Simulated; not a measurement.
# CuCl2 (I4/mmm): equation of state

Aim: energy against volume of CuCl2 in PBEsol, for its equilibrium volume and stiffness.

Program: an electronic-structure code. These are calculated values, not measurements. Logs are shortened: lines on timing, memory, paths and dates and some standing lists are left out, and cuts for length are marked.

## 1. Starting point

It takes space group I4/mmm (No. 139, tetragonal). Conventional cell: a = 4.510 Å, b = 4.510 Å, c = 13.720 Å, α = 90.00°, β = 90.00°, γ = 90.00°. Cu (site symmetry 4/mmm) has 4 Cl at 2.25 Å as nearest neighbours. Around Cl (site symmetry mmm) lie 2 Cu at 2.25 Å.

Measurements of this composition are mostly on another form, of space group No. 12.

## 2. Single point, PBEsol, 43.71 Å³/atom (volume scaled by 0.94)

File input.yaml:

```yaml
crystal:
  lattice:
    - [-2.2088285535, 2.2088285535, 6.7198656859]
    - [2.2088285535, -2.2088285535, 6.7198656859]
    - [2.2088285535, 2.2088285535, -6.7198656859]
  atoms:
    - { symbol: Cu, position: [0.0, 0.0, 0.0] }
    - { symbol: Cl, position: [0.0, 0.5, 0.5] }
    - { symbol: Cl, position: [0.5, 0.0, 0.5] }
hamiltonian:
  xc: pbesol
  pseudopotentials: { kind: paw }
kpoints:
  mp_grid: { grid: [8, 8, 8] }
scf:
  occupations: { method: fermi_dirac, width: 0.05 }
output:
  forces: true
  stress: true
  eigenvalues: true
```

Potentials or basis: built-in PAW.

Launch:

```sh
$ dft run input.yaml --threads 2 --pin off --max-ram 5632MiB --backend cpu --events-out ev --progress --plain --runs-dir out
```

The log of the run:

```text
Warning: RAYON_NUM_THREADS=2 ignored (pool sized by the plan → 2); use --threads N
basis.fft_grid_basis auto: the FFT boxes are laid along the combinations [[1, 0, 1], [0, 1, 1], [0, 0, 1]] of the cell's own vectors, 4.418, 4.418 and 7.410 Å long. The dense box has 30×30×50 points. Along the cell's own vectors, as sized, it would have 50×50×50, 2.78 times as many. Of the 16 symmetry operations that the crystal satisfies within crystal.symmetry.tolerance (time reversal apart; of a slab, those that keep its plane) the dense box along the cell's own vectors carries 16, and the one as laid loses 12 of those. basis.fft_grid_basis: typed keeps the cell's own vectors: state it where this run's energies or levels are differenced outside the engine with another run's, or held beside a run that keeps those vectors.
Engine: dft, aarch64-unknown-linux-gnu
Pseudopotentials: kind: paw
Pseudopotential: Cu, paw, valence charge 19, recommended cutoff 420 eV (normal), Cu.paw
Pseudopotential: Cl, paw, valence charge 7, recommended cutoff 420 eV (normal), Cl.paw
Functional definition: PBEsol
  exchange = pbesol_x
  correlation = pbesol_c
Crystal: 3 atoms, lattice volume = 131.143 Å³
Basis set: ecut = 420 eV, 2607 PW (Γ), FFT grids on a1+a3, a2+a3, a3, exchange–correlation on 60×60×100 points (8 copies of the dense FFT grid, shifted against one another)
Bands: 21, of which v1, the nominal top of the filled ones, is band 17 counted from 1 (16 counted from 0)
Symmetry: 16 space group operations
Space group: I4/mmm (ITA 139), of the structure as read, at distance tolerance 5.1e-5 Å
k-points: 59 of 512
Non-local potential: Cu, projectors of the file, l = 0: 3, l = 1: 2, l = 2: 3, l = 3: 1
Non-local potential: Cl, projectors of the file, l = 0: 2, l = 1: 2, l = 2: 2
PAW form: soft (Blöchl's): semilocal exchange-correlation on the pseudo side does not see the compensation charge
PAW frozen core: Cu, regenerated for the run's functional, and the local potential with it (the file was generated under x = pbe(κ = 0.804, μ = 0.2195149727645171), c = pbe(β = 0.06672455060314922))
PAW frozen core: Cl, regenerated for the run's functional, and the local potential with it (the file was generated under x = pbe(κ = 0.804, μ = 0.2195149727645171), c = pbe(β = 0.06672455060314922))
PAW one-centre angular grid: Cu, 590 points (default); XC on 64 Gauss nodes
PAW one-centre angular grid: Cl, 110 points (default); XC on 64 Gauss nodes
Initial density: superposition of atomic densities (neutral atoms: chi_scale 0, normalization atom), corrected by the library's trained network
Initial wavefunctions: pseudopotential atomic-orbital guess
Functional: x = pbesol(κ = 0.804, μ = 0.12345679012345678), c = pbesol(β = 0.046)
SCF iter   1: F=—  HF=-8711.215033 eV  |F-HF|=—  |Δ(HF+E_count)|=         —  Δρ=7.16e-3  dr2=8.06e-2  ethr=1.77e-3  ⟨swp⟩=7.4  Hψ=6926  notcnv=0
preconditioner: auto → LDOS  [insulator: Δε(μ)=0.181 eV  Ē_g=10.567 eV  σ=0.050 eV  W_gap=0.56  n_scr=24 (ndim 8)  ℏωp=16.2 eV  f_vac=0.515  D(μ)=1.04/eV (n_scr^D=2)  ε∞_Penn≈3.4  β→1.0]
SCF iter   2: F=—  HF=-8711.195518 eV  |F-HF|=—  |Δ(HF+E_count)|=   1.95e-2  Δρ=2.31e-3  dr2=9.65e-3  ethr=2.44e-4  ⟨swp⟩=2.7  Hψ=2679  notcnv=0  defer=10
SCF iter   3: F=—  HF=-8711.197034 eV  |F-HF|=—  |Δ(HF+E_count)|=   1.52e-3  Δρ=1.78e-3  dr2=2.28e-3  ethr=2.93e-5  ⟨swp⟩=2.0  Hψ=2215  notcnv=0  defer=10
SCF iter   4: F=—  HF=-8711.196410 eV  |F-HF|=—  |Δ(HF+E_count)|=   6.24e-4  Δρ=2.20e-4  dr2=3.50e-5  ethr=6.92e-6  ⟨swp⟩=2.0  Hψ=1921  notcnv=0  defer=10
SCF iter   5: F=—  HF=-8711.196412 eV  |F-HF|=—  |Δ(HF+E_count)|=   2.65e-6  Δρ=1.78e-4  dr2=3.70e-5  ethr=1.06e-7  ⟨swp⟩=2.0  Hψ=2176  notcnv=0  defer=10
SCF iter   6: F=—  HF=-8711.196409 eV  |F-HF|=—  |Δ(HF+E_count)|=   3.42e-6  Δρ=7.32e-5  dr2=6.14e-6  ethr=1.06e-7  ⟨swp⟩=1.0  Hψ=1230  notcnv=0  defer=10
SCF iter   7: F=—  HF=-8711.196408 eV  |F-HF|=—  |Δ(HF+E_count)|=   6.21e-7  Δρ=1.13e-5  dr2=1.56e-7  ethr=1.86e-8  ⟨swp⟩=1.5  Hψ=1477  notcnv=0  defer=10
SCF iter   8: F=-8711.196408 eV  HF=-8711.196408 eV  |F-HF|=5.82e-11  |Δ(HF+E_count)|=   5.46e-9  Δρ=3.54e-7  dr2=1.26e-10  ethr=3.03e-10  ⟨swp⟩=5.7  Hψ=5037  notcnv=0
SCF 1 converged in 8 iterations: F = -8711.196408 eV  dr2 = 1.26e-10
SCF converged after 8 iterations
Free energy (F): -8711.196408 eV
Harris-Foulkes:  -8711.196408 eV  (|F-HF|=5.82e-11)
Internal energy: -8711.180729 eV  (E = F + TS)
E sigma→0 (E₀):  -8711.188569 eV
Entropy (-TS):   -0.015679 eV (-5.226 meV/atom)
Fermi energy:    -1.469295 eV
--- Per-component energies (eV) ---
  E_band       = -787.322579
  E_kinetic    = 619.848986
  E_local      = -9414.067534  (includes V_loc(G=0)·N_el)
  E_nonlocal   = 455.695890
  E_hartree    = 4178.361223
  E_xc         = -298.027633
  E_vxc        = -354.184199  (∫ρ·V_xc dr)
  E_paw        = -2914.028896  (= ΣΔE_a)
  E_vpaw       = -451.337793  (= ΣTr[D̂ρ^β])
  E_aug_tail   = 0.000431  (compensation charges beyond the density's cutoff)
  E_ewald      = -1339.326264
  E_core_change = 0.363066  (= ΣΔE_core)
  E_smearing   = -0.015679  (= −TS)
  E_closure    = -0.000000  (closes the sum)
  Σ components = -8711.196408   (vs F -8711.196408, Δ=0.00e0)
--- Forces (eV/Å), atoms counted from 1 ---
  atom   1  Cu    -0.00000000     0.00000000     0.00000000
  atom   2  Cl    -0.00000000     0.00000000     0.00000000
  atom   3  Cl     0.00000000    -0.00000000    -0.00000000
  max |Σ_I F_I| component: 1.25e-29 eV/Å
--- Stress (GPa, compression-positive) ---
        0.875983       0.000000       0.000000
        0.000000       0.875983       0.000000
        0.000000       0.000000      -0.009709
  P = ⅓ Tr σ = 0.5808 GPa (5.808 kbar)
--- Band table (eV; the first three rows and the last of 59) ---
  k-point 0: bands = ["-112.8407", "-70.5698", "-70.5698", "-70.0054", "-16.3996", "-15.0816", "-5.6072", "-5.6072", "-4.0756", "-3.6392", "-3.2418", "-3.1675", "-3.1675", "-2.9280", "-2.5508", "-2.1990", "-2.1990", "1.7768", "4.2666", "6.6126", "7.4024"]
  k-point 1: bands = ["-112.8406", "-70.5698", "-70.5698", "-70.0053", "-16.2920", "-15.1546", "-5.9663", "-5.6699", "-4.1152", "-3.9509", "-3.4318", "-3.0345", "-2.9847", "-2.8894", "-2.3951", "-2.3347", "-1.8398", "2.4591", "4.5482", "6.1093", "7.8547"]
  k-point 2: bands = ["-112.8406", "-70.5699", "-70.5699", "-70.0054", "-16.0104", "-15.3224", "-6.7676", "-5.8463", "-4.8051", "-4.1727", "-3.8252", "-2.7751", "-2.5429", "-2.4650", "-2.3555", "-2.0547", "-0.9889", "3.8850", "5.0207", "5.4152", "7.6118"]
  k-point 58: bands = ["-112.8406", "-70.5698", "-70.5698", "-70.0053", "-16.3995", "-15.0816", "-5.6075", "-5.6075", "-4.0966", "-3.6392", "-3.2419", "-3.1673", "-3.1673", "-2.9243", "-2.5476", "-2.1990", "-2.1990", "1.8553", "4.6907", "5.7926", "8.1244"]
```

Run time: 4.6 s. Hardware: 2 threads of Arm Neoverse V1, shared host; peak memory 0.44 GiB.

What came out:

| Quantity | Value |
| --- | --- |
| Free energy | -8711.1964 eV |
| Pressure | 0.6 GPa |
| Band gap on the k mesh | none (metal or under the smearing width) |

Caveat: an odd number of electrons without spin polarisation forces a metal; a magnetic or distorted state may lie lower; the run has no spin polarisation; semilocal functionals often make such compounds metallic where correlation or magnetic order opens a gap, which also shifts bond lengths; the PAW data sets come from PBE, with cores solved anew for the run's functional, which leaves a small shift of forces and pressure.

## 3. Single point, PBEsol, 44.64 Å³/atom (volume scaled by 0.96)

input.yaml, as its differences from that of step 2:

```diff
@@ -2,5 +2,5 @@
   lattice:
-    - [-2.2088285535, 2.2088285535, 6.7198656859]
-    - [2.2088285535, -2.2088285535, 6.7198656859]
-    - [2.2088285535, 2.2088285535, -6.7198656859]
+    - [-2.2243841967, 2.2243841967, 6.7671902429]
+    - [2.2243841967, -2.2243841967, 6.7671902429]
+    - [2.2243841967, 2.2243841967, -6.7671902429]
   atoms:
@@ -20 +20,5 @@
   eigenvalues: true
+  write_density: true
+  write_potential: true
+  elf: true
+  volumetric_format: npy
```

Potentials or basis: built-in PAW.

Launch:

```sh
$ dft run input.yaml --threads 2 --pin off --max-ram 5632MiB --backend cpu --events-out ev --progress --plain --runs-dir out
```

It took 6.5 s on 2 threads of Arm Neoverse V1, shared host; peak memory 0.51 GiB.

The run converged. Its results:

- Free energy: -8711.2016 eV
- Pressure: 0.0 GPa
- Band gap on the k mesh: none (metal or under the smearing width)

Caveat: an odd number of electrons without spin polarisation forces a metal; a magnetic or distorted state may lie lower; the run has no spin polarisation; semilocal functionals often make such compounds metallic where correlation or magnetic order opens a gap, which also shifts bond lengths; the PAW data sets come from PBE, with cores solved anew for the run's functional, which leaves a small shift of forces and pressure.

## 4. Single point, PBEsol, 45.57 Å³/atom (volume scaled by 0.98)

File input.yaml:

```yaml
crystal:
  lattice:
    - [-2.2397252621, 2.2397252621, 6.8138619953]
    - [2.2397252621, -2.2397252621, 6.8138619953]
    - [2.2397252621, 2.2397252621, -6.8138619953]
  atoms:
    - { symbol: Cu, position: [0.0, 0.0, 0.0] }
    - { symbol: Cl, position: [0.0, 0.5, 0.5] }
    - { symbol: Cl, position: [0.5, 0.0, 0.5] }
hamiltonian:
  xc: pbesol
  pseudopotentials: { kind: paw }
kpoints:
  mp_grid: { grid: [8, 8, 8] }
scf:
  occupations: { method: fermi_dirac, width: 0.05 }
output:
  forces: true
  stress: true
  eigenvalues: true
```

Launch:

```sh
$ dft run input.yaml --threads 2 --pin off --max-ram 5632MiB --backend cpu --events-out ev --progress --plain --runs-dir out
```

Run time: 4.4 s. Hardware: 2 threads of Arm Neoverse V1, shared host; peak memory 0.44 GiB.

It converged, with:

- Free energy: -8711.1976 eV
- Pressure: -0.5 GPa
- Band gap on the k mesh: none (metal or under the smearing width)

Caveat: an odd number of electrons without spin polarisation forces a metal; a magnetic or distorted state may lie lower; the run has no spin polarisation; semilocal functionals often make such compounds metallic where correlation or magnetic order opens a gap, which also shifts bond lengths; the PAW data sets come from PBE, with cores solved anew for the run's functional, which leaves a small shift of forces and pressure.

## 5. Single point, PBEsol, 46.50 Å³/atom

input.yaml, as its differences from that of step 4:

```diff
@@ -2,5 +2,5 @@
   lattice:
-    - [-2.2397252621, 2.2397252621, 6.8138619953]
-    - [2.2397252621, -2.2397252621, 6.8138619953]
-    - [2.2397252621, 2.2397252621, -6.8138619953]
+    - [-2.254859, 2.254859, 6.859903]
+    - [2.254859, -2.254859, 6.859903]
+    - [2.254859, 2.254859, -6.859903]
   atoms:
```

Launch:

```sh
$ dft run input.yaml --threads 2 --pin off --max-ram 5632MiB --backend cpu --events-out ev --progress --plain --runs-dir out
```

It took 5.5 s on 2 threads of Arm Neoverse V1, shared host; peak memory 0.45 GiB.

Results (log left out):

| Property | Result |
| --- | --- |
| Free energy | -8711.1855 eV |
| Pressure | -0.9 GPa |
| Band gap on the k mesh | none (metal or under the smearing width) |

Caveat: an odd number of electrons without spin polarisation forces a metal; a magnetic or distorted state may lie lower; the run has no spin polarisation; semilocal functionals often make such compounds metallic where correlation or magnetic order opens a gap, which also shifts bond lengths; the PAW data sets come from PBE, with cores solved anew for the run's functional, which leaves a small shift of forces and pressure.

## 6. Single point, PBEsol, 47.43 Å³/atom (volume scaled by 1.02)

input.yaml, as its differences from that of step 5:

```diff
@@ -2,5 +2,5 @@
   lattice:
-    - [-2.254859, 2.254859, 6.859903]
-    - [2.254859, -2.254859, 6.859903]
-    - [2.254859, 2.254859, -6.859903]
+    - [-2.2697922763, 2.2697922763, 6.9053341452]
+    - [2.2697922763, -2.2697922763, 6.9053341452]
+    - [2.2697922763, 2.2697922763, -6.9053341452]
   atoms:
@@ -20 +20,5 @@
   eigenvalues: true
+  write_density: true
+  write_potential: true
+  elf: true
+  volumetric_format: npy
```

Potentials or basis: built-in PAW.

Launch:

```sh
$ dft run input.yaml --threads 2 --pin off --max-ram 5632MiB --backend cpu --events-out ev --progress --plain --runs-dir out
```

Run time: 7 s. Hardware: 2 threads of Arm Neoverse V1, shared host; peak memory 0.54 GiB.

The run converged. Its results:

| Property | Result |
| --- | --- |
| Free energy | -8711.1662 eV |
| Pressure | -1.3 GPa |
| Band gap on the k mesh | none (metal or under the smearing width) |

Caveat: an odd number of electrons without spin polarisation forces a metal; a magnetic or distorted state may lie lower; the run has no spin polarisation; semilocal functionals often make such compounds metallic where correlation or magnetic order opens a gap, which also shifts bond lengths; the PAW data sets come from PBE, with cores solved anew for the run's functional, which leaves a small shift of forces and pressure.

## 7. Single point, PBEsol, 48.36 Å³/atom (volume scaled by 1.04)

File input.yaml:

```yaml
crystal:
  lattice:
    - [-2.2845316001, 2.2845316001, 6.9501752337]
    - [2.2845316001, -2.2845316001, 6.9501752337]
    - [2.2845316001, 2.2845316001, -6.9501752337]
  atoms:
    - { symbol: Cu, position: [0.0, 0.0, 0.0] }
    - { symbol: Cl, position: [0.0, 0.5, 0.5] }
    - { symbol: Cl, position: [0.5, 0.0, 0.5] }
hamiltonian:
  xc: pbesol
  pseudopotentials: { kind: paw }
kpoints:
  mp_grid: { grid: [8, 8, 8] }
scf:
  occupations: { method: fermi_dirac, width: 0.05 }
output:
  forces: true
  stress: true
  eigenvalues: true
```

Launch:

```sh
$ dft run input.yaml --threads 2 --pin off --max-ram 5632MiB --backend cpu --events-out ev --progress --plain --runs-dir out
```

It took 5.1 s on 2 threads of Arm Neoverse V1, shared host; peak memory 0.46 GiB.

The run converged. Its results:

* Free energy: -8711.1406 eV
* Pressure: -1.6 GPa
* Band gap on the k mesh: none (metal or under the smearing width)

Caveat: an odd number of electrons without spin polarisation forces a metal; a magnetic or distorted state may lie lower; the run has no spin polarisation; semilocal functionals often make such compounds metallic where correlation or magnetic order opens a gap, which also shifts bond lengths; the PAW data sets come from PBE, with cores solved anew for the run's functional, which leaves a small shift of forces and pressure.

## 8. Single point, PBEsol, 49.29 Å³/atom (volume scaled by 1.06)

input.yaml, as its differences from that of step 7:

```diff
@@ -2,5 +2,5 @@
   lattice:
-    - [-2.2845316001, 2.2845316001, 6.9501752337]
-    - [2.2845316001, -2.2845316001, 6.9501752337]
-    - [2.2845316001, 2.2845316001, -6.9501752337]
+    - [-2.2990831492, 2.2990831492, 6.9944450594]
+    - [2.2990831492, -2.2990831492, 6.9944450594]
+    - [2.2990831492, 2.2990831492, -6.9944450594]
   atoms:
```

Launch:

```sh
$ dft run input.yaml --threads 2 --pin off --max-ram 5632MiB --backend cpu --events-out ev --progress --plain --runs-dir out
```

Run time: 5.1 s. Hardware: 2 threads of Arm Neoverse V1, shared host; peak memory 0.46 GiB.

Results (log left out):

- Free energy: -8711.1095 eV
- Pressure: -1.9 GPa
- Band gap on the k mesh: none (metal or under the smearing width)

Caveat: an odd number of electrons without spin polarisation forces a metal; a magnetic or distorted state may lie lower; the run has no spin polarisation; semilocal functionals often make such compounds metallic where correlation or magnetic order opens a gap, which also shifts bond lengths; the PAW data sets come from PBE, with cores solved anew for the run's functional, which leaves a small shift of forces and pressure.

## 9. Equation of state, PBEsol

Potentials or basis: built-in PAW.

This step only gathers the single runs of the series.

What came out:

| Item | Value |
| --- | --- |
| Equilibrium volume | 44.68 Å³/atom |
| Bulk modulus at fixed shape and positions | 25 GPa |
| Pressure derivative of the bulk modulus | 4.9 |

Energy against volume, from the lowest point:
```tsv
volume (Å³/atom)	energy (meV/atom)
43.714	1.72
44.644	0.00
45.574	1.33
46.505	5.36
47.435	11.78
48.365	20.31
49.295	30.70
```

Caveat: the cell was scaled at fixed shape and fractional positions, which overstates the stiffness of a crystal with free parameters, most of all of layers and chains; the run has no spin polarisation.
